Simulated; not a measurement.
# Pt: a one-atom displacement scan and further scans, part 2 of 2

The task, for Pt: map the energy as atom 1 (Pt) is pushed off its site.

DFT PBEsol, scalar-relativistic, plane waves, PAW. Earlier steps stand in the parts before.

### Step 7. Results of the scan

The COD entry's cell or inner coordinates are ideal or old and differ from later refinements, so a difference from it is no clean test against experiment.

All points in order; energies are free energies above the reference cell:

```
 x (Å)  ΔE (meV/cell)  force on the moved atoms (eV/Å)  pressure (GPa)
-0.300          613.0                            4.173             3.6
-0.180          217.3                            2.438             1.4
 0.000            0.0                            0.000             0.1
 0.240          389.1                           -3.293             2.4
```

### Step 8. The scan: moving one atom along a line

Atom 1 (Pt) is moved by x along the Cartesian unit vector (0.000, 1.000, 0.000); the cell and all other atoms stay fixed. Forces below are components along that vector, summed over the moved atoms. In a periodic cell its images move with it.

### Step 9. Point x = -0.600 Å

Contents of input.yaml:

```yaml
crystal:
  lattice:
    - [-3.918060691, 3.918060691, 0.0]
    - [-3.918060691, 0.0, 3.918060691]
    - [0.0, 3.918060691, 3.918060691]
  atoms:
    - { symbol: Pt, position: [-0.0765684923, 0.0765684923, -0.0765684923] }
    - { symbol: Pt, position: [0.5, 0.0, 0.0] }
    - { symbol: Pt, position: [0.0, 0.5, 0.0] }
    - { symbol: Pt, position: [0.0, 0.0, 0.5] }
    - { symbol: Pt, position: [0.5, 0.5, 0.0] }
    - { symbol: Pt, position: [0.5, 0.0, 0.5] }
    - { symbol: Pt, position: [0.0, 0.5, 0.5] }
    - { symbol: Pt, position: [0.5, 0.5, 0.5] }
basis:
  ecutwfc: 420
kpoints:
  mp_grid: { grid: [14, 14, 14] }
hamiltonian:
  xc: pbesol
scf:
  occupations: { method: gaussian, width: 0.15 }
output:
  forces: true
  stress: true
  eigenvalues: true
```

Run with:

```bash
$ dft run input.yaml --threads 1 --pin off --max-ram 2560MiB --backend cpu --events-out ev --progress --plain --runs-dir out
```

The program printed (excerpt; [...] marks lines left out):

```text
Warning: RAYON_NUM_THREADS=1 ignored (pool sized by the plan → 1); use --threads N
[...]
Pseudopotentials: kind: paw
Pseudopotential: Pt, paw, valence charge 18, recommended cutoff 420 eV (normal), Pt.paw
Functional definition: PBEsol
[...]
Crystal: 8 atoms, lattice volume = 120.294 Å³
Basis set: ecut = 420 eV, 2397 PW (Γ), exchange–correlation on 80×80×80 points (8 copies of the dense FFT grid, shifted against one another)
Bands: 87, of which v1, the nominal top of the filled ones, is band 72 counted from 1 (71 counted from 0)
Symmetry: 8 space group operations
Space group: I4mm (ITA 107), of the structure as read, at distance tolerance 4.9e-5 Å
k-points: 244 of 2744 (time reversal used)
[...]
SCF iter   1: F=—  HF=-99068.093729 eV  |F-HF|=—  |Δ(HF+E_count)|=         —  Δρ=9.45e-3  dr2=7.43e-2  ethr=1.77e-3  ⟨swp⟩=5.1  Hψ=72116  notcnv=0  defer=549
[...]
SCF iter   7: F=-99068.078662 eV  HF=-99068.078662 eV  |F-HF|=7.76e-9  |Δ(HF+E_count)|=   2.90e-8  Δρ=2.85e-6  dr2=1.32e-8  ethr=6.94e-11  ⟨swp⟩=8.9  Hψ=82530  notcnv=0
[...]
SCF converged after 7 iterations
Free energy (F): -99068.078662 eV
[...]
E sigma→0 (E₀):  -99067.994279 eV
Entropy (-TS):   -0.168765 eV (-21.096 meV/atom)
Fermi energy:    23.404402 eV
[...]
--- Forces (eV/Å), atoms counted from 1 ---
  atom   1  Pt    -0.00000000     8.92392466     0.00000000
  atom   2  Pt     3.32070980    -2.22641072     0.00000000
  atom   3  Pt    -0.00000000     0.14058852     0.00000000
  atom   4  Pt     0.00000000    -2.22641072    -3.32070980
  atom   5  Pt     0.00000000    -2.22641072     3.32070980
  atom   6  Pt    -0.00000000     0.14058852    -0.00000000
  atom   7  Pt    -3.32070980    -2.22641072     0.00000000
  atom   8  Pt    -0.00000000    -0.29945963     0.00000000
[...]
--- Stress (GPa, compression-positive) ---
       15.057262       0.000000       0.000000
        0.000000      12.576576       0.000000
        0.000000       0.000000      15.057262
  P = ⅓ Tr σ = 14.2304 GPa (142.304 kbar)
--- Band table (eV; the first three rows and the last of 244) ---
[...]
```

Run time: 4.1 min. Hardware: 1 thread of Intel Xeon at 2.50GHz (Skylake/Cascade Lake), shared host; peak memory 1.7 GiB.

### Step 10. x = 0.400 Å

input.yaml: that of step 9 with these lines changed.

```diff
@@ -6,3 +6,3 @@
   atoms:
-    - { symbol: Pt, position: [-0.0765684923, 0.0765684923, -0.0765684923] }
+    - { symbol: Pt, position: [0.0510456616, -0.0510456616, 0.0510456616] }
     - { symbol: Pt, position: [0.5, 0.0, 0.0] }
```

Run with:

```bash
$ dft run input.yaml --threads 1 --pin off --max-ram 2560MiB --backend cpu --events-out ev --progress --plain --runs-dir out
```

The program printed (excerpt; [...] marks lines left out):

```text
Warning: RAYON_NUM_THREADS=1 ignored (pool sized by the plan → 1); use --threads N
[...]
Pseudopotentials: kind: paw
Pseudopotential: Pt, paw, valence charge 18, recommended cutoff 420 eV (normal), Pt.paw
Functional definition: PBEsol
[...]
Crystal: 8 atoms, lattice volume = 120.294 Å³
Basis set: ecut = 420 eV, 2397 PW (Γ), exchange–correlation on 80×80×80 points (8 copies of the dense FFT grid, shifted against one another)
Bands: 87, of which v1, the nominal top of the filled ones, is band 72 counted from 1 (71 counted from 0)
Symmetry: 8 space group operations
Space group: I4mm (ITA 107), of the structure as read, at distance tolerance 4.9e-5 Å
k-points: 244 of 2744 (time reversal used)
[...]
SCF iter   1: F=—  HF=-99069.546058 eV  |F-HF|=—  |Δ(HF+E_count)|=         —  Δρ=7.72e-3  dr2=4.88e-2  ethr=1.77e-3  ⟨swp⟩=5.1  Hψ=71714  notcnv=0  defer=545
[...]
SCF iter   6: F=-99069.535816 eV  HF=-99069.535816 eV  |F-HF|=3.63e-8  |Δ(HF+E_count)|=   1.70e-7  Δρ=6.70e-6  dr2=6.65e-8  ethr=6.94e-11  ⟨swp⟩=8.7  Hψ=84823  notcnv=0
[...]
SCF converged after 6 iterations
Free energy (F): -99069.535816 eV
[...]
E sigma→0 (E₀):  -99069.450583 eV
Entropy (-TS):   -0.170467 eV (-21.308 meV/atom)
Fermi energy:    23.356495 eV
[...]
--- Forces (eV/Å), atoms counted from 1 ---
  atom   1  Pt     0.00000000    -5.69427350     0.00000000
  atom   2  Pt    -1.80335698     1.43195827     0.00000000
  atom   3  Pt     0.00000000    -0.11961434    -0.00000000
  atom   4  Pt    -0.00000000     1.43195827     1.80335698
  atom   5  Pt    -0.00000000     1.43195827    -1.80335698
  atom   6  Pt     0.00000000    -0.11961434     0.00000000
  atom   7  Pt     1.80335698     1.43195827     0.00000000
  atom   8  Pt     0.00000000     0.20566367     0.00000000
[...]
--- Stress (GPa, compression-positive) ---
        6.475815       0.000000       0.000000
        0.000000       6.178576       0.000000
        0.000000       0.000000       6.475815
  P = ⅓ Tr σ = 6.3767 GPa (63.767 kbar)
--- Band table (eV; the first three rows and the last of 244) ---
[...]
```

It took 4.2 min on 1 thread of Intel Xeon at 2.50GHz (Skylake/Cascade Lake), shared host; peak memory 1.7 GiB.

### Step 11. Point x = -0.200 Å

input.yaml: that of step 10 with these lines changed.

```diff
@@ -6,3 +6,3 @@
   atoms:
-    - { symbol: Pt, position: [0.0510456616, -0.0510456616, 0.0510456616] }
+    - { symbol: Pt, position: [-0.0255228308, 0.0255228308, -0.0255228308] }
     - { symbol: Pt, position: [0.5, 0.0, 0.0] }
```

Run with:

```bash
$ dft run input.yaml --threads 1 --pin off --max-ram 2560MiB --backend cpu --events-out ev --progress --plain --runs-dir out
```

The program printed (excerpt; [...] marks lines left out):

```text
Warning: RAYON_NUM_THREADS=1 ignored (pool sized by the plan → 1); use --threads N
[...]
Pseudopotentials: kind: paw
Pseudopotential: Pt, paw, valence charge 18, recommended cutoff 420 eV (normal), Pt.paw
Functional definition: PBEsol
[...]
Crystal: 8 atoms, lattice volume = 120.294 Å³
Basis set: ecut = 420 eV, 2397 PW (Γ), exchange–correlation on 80×80×80 points (8 copies of the dense FFT grid, shifted against one another)
Bands: 87, of which v1, the nominal top of the filled ones, is band 72 counted from 1 (71 counted from 0)
Symmetry: 8 space group operations
Space group: I4mm (ITA 107), of the structure as read, at distance tolerance 4.9e-5 Å
k-points: 244 of 2744 (time reversal used)
[...]
SCF iter   1: F=—  HF=-99070.381908 eV  |F-HF|=—  |Δ(HF+E_count)|=         —  Δρ=6.92e-3  dr2=4.41e-2  ethr=1.77e-3  ⟨swp⟩=5.2  Hψ=71308  notcnv=0  defer=517
[...]
SCF iter   6: F=-99070.372756 eV  HF=-99070.372756 eV  |F-HF|=9.98e-9  |Δ(HF+E_count)|=   6.02e-8  Δρ=5.14e-6  dr2=2.75e-8  ethr=6.94e-11  ⟨swp⟩=8.5  Hψ=81060  notcnv=0
[...]
SCF converged after 6 iterations
Free energy (F): -99070.372756 eV
[...]
E sigma→0 (E₀):  -99070.288553 eV
Entropy (-TS):   -0.168406 eV (-21.051 meV/atom)
Fermi energy:    23.330693 eV
[...]
--- Forces (eV/Å), atoms counted from 1 ---
  atom   1  Pt    -0.00000000     2.72044234     0.00000000
  atom   2  Pt     0.76647713    -0.68592316    -0.00000000
  atom   3  Pt    -0.00000000     0.06174145     0.00000000
  atom   4  Pt     0.00000000    -0.68592316    -0.76647713
  atom   5  Pt     0.00000000    -0.68592316     0.76647713
  atom   6  Pt    -0.00000000     0.06174145    -0.00000000
  atom   7  Pt    -0.76647713    -0.68592316     0.00000000
  atom   8  Pt    -0.00000000    -0.10023157     0.00000000
[...]
--- Stress (GPa, compression-positive) ---
        1.630465       0.000000       0.000000
        0.000000       1.724405       0.000000
        0.000000       0.000000       1.630465
  P = ⅓ Tr σ = 1.6618 GPa (16.618 kbar)
--- Band table (eV; the first three rows and the last of 244) ---
[...]
```

It took 4.2 min on 1 thread of Intel Xeon at 2.50GHz (Skylake/Cascade Lake), shared host; peak memory 1.7 GiB.

### Step 12. All points together

The scan, with free energies counted from the undisturbed cell:

```
 x (Å)  ΔE (meV/cell)  force on the moved atoms (eV/Å)  pressure (GPa)
-0.600         2562.9                            8.924            14.2
-0.200          268.8                            2.720             1.7
 0.000            0.0                            0.000             0.1
 0.400         1105.8                           -5.694             6.4
```

### Step 13. Results

The summary covers parts 1 to 2.

| quantity | value |
| --- | --- |
| force constant along x, from the points at -0.180, 0 and 0.240 Å (one-atom displacement scan, step 3) | 13.62 eV/Å² |
| force constant along x, from the points at -0.200, 0 and 0.400 Å (moving one atom along a line, step 8) | 13.81 eV/Å² |

One-atom displacement scan, step 3: near the site the force constant is 13.62 eV/Å²; for the mass of Pt against a rigid frame that is a vibration of about 138 cm⁻¹. The step of 0.24 Å is wide, so anharmonic terms mix in. The undisturbed cell stays the lowest of the sampled points. Moving one atom along a line, step 8: near the site the force constant is 13.81 eV/Å²; for the mass of Pt against a rigid frame that is a vibration of about 139 cm⁻¹. The step of 0.40 Å is wide, so anharmonic terms mix in. Spin-orbit coupling is left out for Pt.
